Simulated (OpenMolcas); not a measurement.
**Ag²⁺ among point charges: CASSCF and CASPT2 levels and susceptibility**

Aim: the splitting of the states of Ag²⁺ in the field of 4 point charges, its lowest levels with spin-orbit coupling and its magnetic susceptibility.

Method: state-averaged CASSCF and CASPT2, spin-orbit coupling by RASSI with atomic mean-field integrals. Code: OpenMolcas 26.06.

## (1) Starting point

| Item | Value |
| --- | --- |
| Species | Ag²⁺ (silver, Z = 47, 45 electrons) |
| Basis | ANO-RCC-VTZP [7s6p4d2f1g], 68 functions |
| Scalar Hamiltonian | DKH2, point nucleus |
| Inactive shells | 1s 2s 2p 3s 3p 3d 4s 4p |
| Active space | 9 electrons in 5 orbitals (4d) |
| Some configurations of this space | 4d⁹ |
| Orbitals | optimised for each spin and parity, averaged over all roots |

Outer shells as boxes (Hund's rule):

4d9
```
4d [↑↓][↑↓][↑↓][↑↓][↑ ]
```

The ion sits among 4 point charges of -2 e arranged as a tetrahedron (Td), 2.24 Å from the ion.

The work runs as a chain of OpenMolcas steps in one folder; each step below is one input file. Labels, J, g values, rates, χT and fits are worked out afterwards by a script from the matrices that RASSI stores.

## (2) One- and two-electron integrals

Input file a.inp:

```
&GATEWAY
Coord
1

Ag 0.0 0.0 0.0
Basis=ANO-RCC-VTZP
Group=NoSym
NoMove
AngMom=0.0 0.0 0.0
AMFI
XField
4 Angstrom 0
1.293265 1.293265 1.293265 -2.000000
1.293265 -1.293265 -1.293265 -2.000000
-1.293265 1.293265 -1.293265 -2.000000
-1.293265 -1.293265 1.293265 -2.000000
&SEWARD
```

Command:

```
> OMP_NUM_THREADS=1 MOLCAS_MEM=1689 MOLCAS_PROJECT=a pymolcas a.inp > a.log
```

The program printed:

```text
Basis set label: AG.ANO-RCC...7S6P4D2F1G.

      Electronic valence basis set:
      ------------------
      Associated Effective Charge  47.000000 au
      Associated Actual Charge     47.000000 au
      Nuclear Model: Point charge

      Shell  nPrim  nBasis  Cartesian Spherical Contaminant
         s      21       7        X
         p      18       6        X
         d      13       4                 X
         f       6       2                 X
         g       4       1                 X
                  Relativistic Douglas-Kroll-Hess integrals:
                    - DKH order of Hamiltonian: 2
                    - DKH order of Properties : 0
                  Atomic mean-field integrals
```

## (3) CASSCF: doublets, 5 roots

Input file a.inp:

```
&RASSCF
FileOrb=start.orb
Symmetry=1
Spin=2
nActEl=9 0 0
Inactive=18
Ras2=5
CIRoot=5 5 1
SDav=5
CIMx=300
Iter=120 100
PrWF=0.3
OrbListing=Nothing
MaxOrb=0
>>> COPY $Project.JobIph JOB001
```

start.orb holds the contracted functions of the basis, ordered by shell, or the orbitals of the step before.

The program printed (excerpt; [...] marks lines left out):

```text
[...]
      Number of active orbitals                  5
[...]
      Spin quantum number                      0.5
[...]
      Active orbitals                            5
[...]
      Number of CSFs                             5
      Number of root(s) required                 5
[...]
      Convergence after 10 iterations
[...]
      Natural orbitals and occupation numbers for root  1
      sym 1:   1.000000   2.000000   2.000000   2.000000   2.000000
      Natural orbitals and occupation numbers for root  2
      sym 1:   2.000000   1.000000   2.000000   2.000000   2.000000
      Natural orbitals and occupation numbers for root  3
      sym 1:   2.000000   2.000000   2.000000   1.000000   2.000000
::    RASSCF root number  1 Total energy:  -5314.71421266
::    RASSCF root number  2 Total energy:  -5314.71421266
::    RASSCF root number  3 Total energy:  -5314.71421266
::    RASSCF root number  4 Total energy:  -5314.70722368
::    RASSCF root number  5 Total energy:  -5314.70722368
```

## (4) State interaction with spin-orbit coupling

Input file a.inp:

```
&RASSI
NrOfJobIphs=1 5
1 2 3 4 5
IphNames
JOB001
EJob
SpinOrbit
DIPRint=1.0
SOCoupling=1000.0
Subsets=2
Property=9
'ANGMOM' 1 'ANGMOM' 2 'ANGMOM' 3 'MLTPL  1' 1 'MLTPL  1' 2 'MLTPL  1' 3
'AMFI' 1 'AMFI' 2 'AMFI' 3
SOProperty=3
'ANGMOM' 1 'ANGMOM' 2 'ANGMOM' 3
```

The program printed (excerpt; [...] marks lines left out):

```text
SPIN-FREE ENERGIES:
  (Shifted by EMIN (a.u.) =      -5314.7142126608)
 SF State       Relative EMIN(au)   Rel lowest level(eV)    D:o, cm**(-1)      L_eff
     1             0.0000000000        0.0000000000              0.0000         2.0
     2             0.0000000000        0.0000000000              0.0000         2.0
     3             0.0000000000        0.0000000000              0.0000         2.0
     4             0.0069889786        0.1901797951           1533.9035         2.0
     5             0.0069889786        0.1901797951           1533.9035         2.0
     Dipole printing threshold changed to   1.00000000E+00
[...]
Eigenvalues of complex Hamiltonian:
   -----------------------------------
  (Shifted by EMIN (a.u.) =      -5314.7142126608)
 SO State       Relative EMIN(au)   Rel lowest level(eV)    D:o, cm**(-1)     J-value
     1            -0.0080154534        0.0000000000              0.0000         2.0
     2            -0.0080154534        0.0000000000              0.0000         2.0
     3            -0.0044447555        0.0971636409            783.6776         2.2
     4            -0.0044447555        0.0971636409            783.6776         1.5
     5            -0.0044447555        0.0971636409            783.6776         2.4
     6            -0.0044447555        0.0971636409            783.6776         1.6
     7             0.0154414608        0.6382951520           5148.1976         1.5
     8             0.0154414608        0.6382951520           5148.1976         1.4
     9             0.0154414608        0.6382951520           5148.1976         0.9
    10             0.0154414608        0.6382951520           5148.1976         0.9
Weights of the five most important spin-orbit-free states for each spin-orbit state.
[...]
```

These steps took 2.4 s in all on 1 thread of Arm Neoverse V2, shared host.

States without spin-orbit coupling:

| state | degeneracy | E (cm-1) | free-ion L (%) |
| --- | --- | --- | --- |
| 2T2 | 3 | 0 | D (100) |
| 2E | 2 | 1534 | D (100) |

With spin-orbit coupling:

| E (cm-1) | Degeneracy | Label | 2S+1 | g |
| --- | --- | --- | --- | --- |
| 0.0 | 2 | Γ7 | 2 | 1.99 1.99 1.99 |
| 783.7 | 4 | Γ8 | 2 |  |
| 5148 | 4 | Γ8 | 2 |  |

Principal g values are given for doublets only; a zero marks a field direction without first-order Zeeman splitting.

Powder χT (cm³ K/mol): 0.38 at 2 K, 0.38 at 5 K, 0.39 at 10 K, 0.42 at 20 K, 0.48 at 50 K, 0.59 at 100 K, 0.70 at 150 K, 0.81 at 200 K, 0.92 at 250 K, 1.01 at 300 K.

A ligand-field fit to the states below 45000 cm-1 gives 10Dq = -1534 cm-1, the gap between the two states.

Orbitals of the lowest block (energies include the constant potential of the surroundings):

| shell | space | energy (hartree) | mean occupation | ⟨r²⟩ (bohr²) |
| --- | --- | --- | --- | --- |
| 1s | inactive | -940.9737 | 2.000 | 0.00127 |
| 2s | inactive | -140.8575 | 2.000 | 0.0213 |
| 2p | inactive | -126.0838 | 6.000 | 0.0169 |
| 3s | inactive | -26.3429 | 2.000 | 0.154 |
| 3p | inactive | -21.3512 | 6.000 | 0.155 |
| 3d | inactive | -13.4585 | 10.000 | 0.141 |
| 4s | inactive | -3.2276 | 2.000 | 0.952 |
| 4p | inactive | -1.6903 | 6.000 | 1.15 |
| 4d | RAS2 |  | 9.000 | 2.06 |

## (5) CASPT2: IPEA 0.25, imaginary shift 0.1 (closed shells correlated: 4s 4p)

Input file a.inp:

```
>>> COPY JOB001 $Project.JobIph
&CASPT2
Multistate=5 1 2 3 4 5
NoMult
Frozen=14
IPEA=0.25
Imaginary=0.1
MaxIter=60
WThr=0.0 0.3 0.05
PrWF=0.5
NoMix
```

The program printed:

```text
Orbital specifications:
      -----------------------

      Symmetry species                           1
                                                 a
      Frozen orbitals                           14
      Inactive orbitals                          4
      Active orbitals                            5
      Secondary orbitals                        45
      Deleted orbitals                           0
      Number of basis functions                 68
Type of calculation                        SS-CASPT2
      Fock operator                              state-specific
      IPEA shift                                 0.25
      Real shift                                 0.00
      Imaginary shift                            0.10
      The input orbitals will be transformed to quasi-canonical
Reference energy:       -5314.7142126608
      E2 (Non-variational):      -0.5009610669
      Shift correction:          -0.0001437009
      E2 (Variational):          -0.5011047678
      Total energy:           -5315.2153174286
      Residual norm:              0.0000004235
      Reference weight:           0.93223
      Contributions to the CASPT2 correlation energy
      Active & Virtual Only:         -0.2380682546
      One Inactive Excited:          -0.1916744468
      Two Inactive Excited:          -0.0712183654
Reference energy:       -5314.7142126608
      E2 (Non-variational):      -0.5009806646
      Shift correction:          -0.0001437531
      E2 (Variational):          -0.5011244178
      Total energy:           -5315.2153370786
      Residual norm:              0.0000004236
      Reference weight:           0.93222
      Contributions to the CASPT2 correlation energy
      Active & Virtual Only:         -0.2380700979
      One Inactive Excited:          -0.1916922000
      Two Inactive Excited:          -0.0712183667
::    CASPT2 Root  1     Total energy:  -5315.21531743
::    CASPT2 Root  2     Total energy:  -5315.21533708
::    CASPT2 Root  3     Total energy:  -5315.21532162
::    CASPT2 Root  4     Total energy:  -5315.20724594
::    CASPT2 Root  5     Total energy:  -5315.20732250
```

This run: 1.4 s of run time, 1 thread of Arm Neoverse V2, shared host.

SS-CASPT2: lowest energy less the reference's lowest, -0.5011 hartree; reference weights 0.932 to 0.933.

Spin-free states, with their symmetry labels:

| state | degeneracy | E (cm-1) | free-ion L (%) |
| --- | --- | --- | --- |
| 2T2 | 3 | 0 | D (100) |
| 2E | 2 | 1765 | D (100) |

With spin-orbit coupling:

```
E (cm-1)  Degeneracy  Label  2S+1               g
       0           2     Γ7     2  1.99 1.99 1.99
     880           4     Γ8     2                
    5280           4     Γ8     2
```

Powder χT (cm³ K/mol): 0.38 at 2 K, 0.38 at 5 K, 0.39 at 10 K, 0.41 at 20 K, 0.47 at 50 K, 0.57 at 100 K, 0.67 at 150 K, 0.77 at 200 K, 0.86 at 250 K, 0.95 at 300 K.

A ligand-field fit to the states below 45000 cm-1 gives 10Dq = -1765 cm-1, the gap between the two states.

## (6) The methods side by side

A. CASSCF
B. SS-CASPT2, IPEA 0.25, imaginary shift 0.1 (closed shells correlated: 4s 4p)

| method | ground state | first state of that spin (cm-1) | first gap with spin-orbit (cm-1) | χT at 300 K |
| --- | --- | --- | --- | --- |
| A | 2T2 | 2E 1534 | 783.7 | 1.01 |
| B | 2T2 | 2E 1765 | 878.9 | 0.95 |

## (7) What came out

```
                                            quantity                                                                        value
                                              method  SS-CASPT2, IPEA 0.25, imaginary shift 0.1 (closed shells correlated: 4s 4p)
                              spin-free ground state                                              2T2, 3-fold in its orbital part
first state of the same spin within the active space                                                              2E at 1760 cm⁻¹
                                        lowest level                                              2-fold Γ7, g = 1.99, 1.99, 1.99
                                          next level                                                                   878.9 cm⁻¹
                                         χT at 300 K                                                               0.95 cm³ K/mol
                           effective moment at 300 K                                                                      2.76 μB
```

Cost by method:

| method | time of its own steps | time with the reference |
| --- | --- | --- |
| A. CASSCF | 2.4 s | 2.4 s |
| B. SS-CASPT2, IPEA 0.25, imaginary shift 0.1, +4s 4p | 1.4 s | 3.8 s |

Times are of one thread on a shared host.

**Reading.** The spin-free ground state (2T2) comes to 100 % from free-ion D terms and keeps the highest spin of the shell. χT at 300 K is 0.95, against 0.38 cm³ K/mol for the spin alone, so orbital moment adds to it. A ligand-field fit to the states below 45000 cm-1 gives 10Dq = -1765 cm-1, the gap between the two states. CASPT2 does not keep the components of a term degenerate, and the means are used. The field of point charges can differ much from that of real complexes. Point charges carry no covalency, so the field is a model and not that of real ligands.
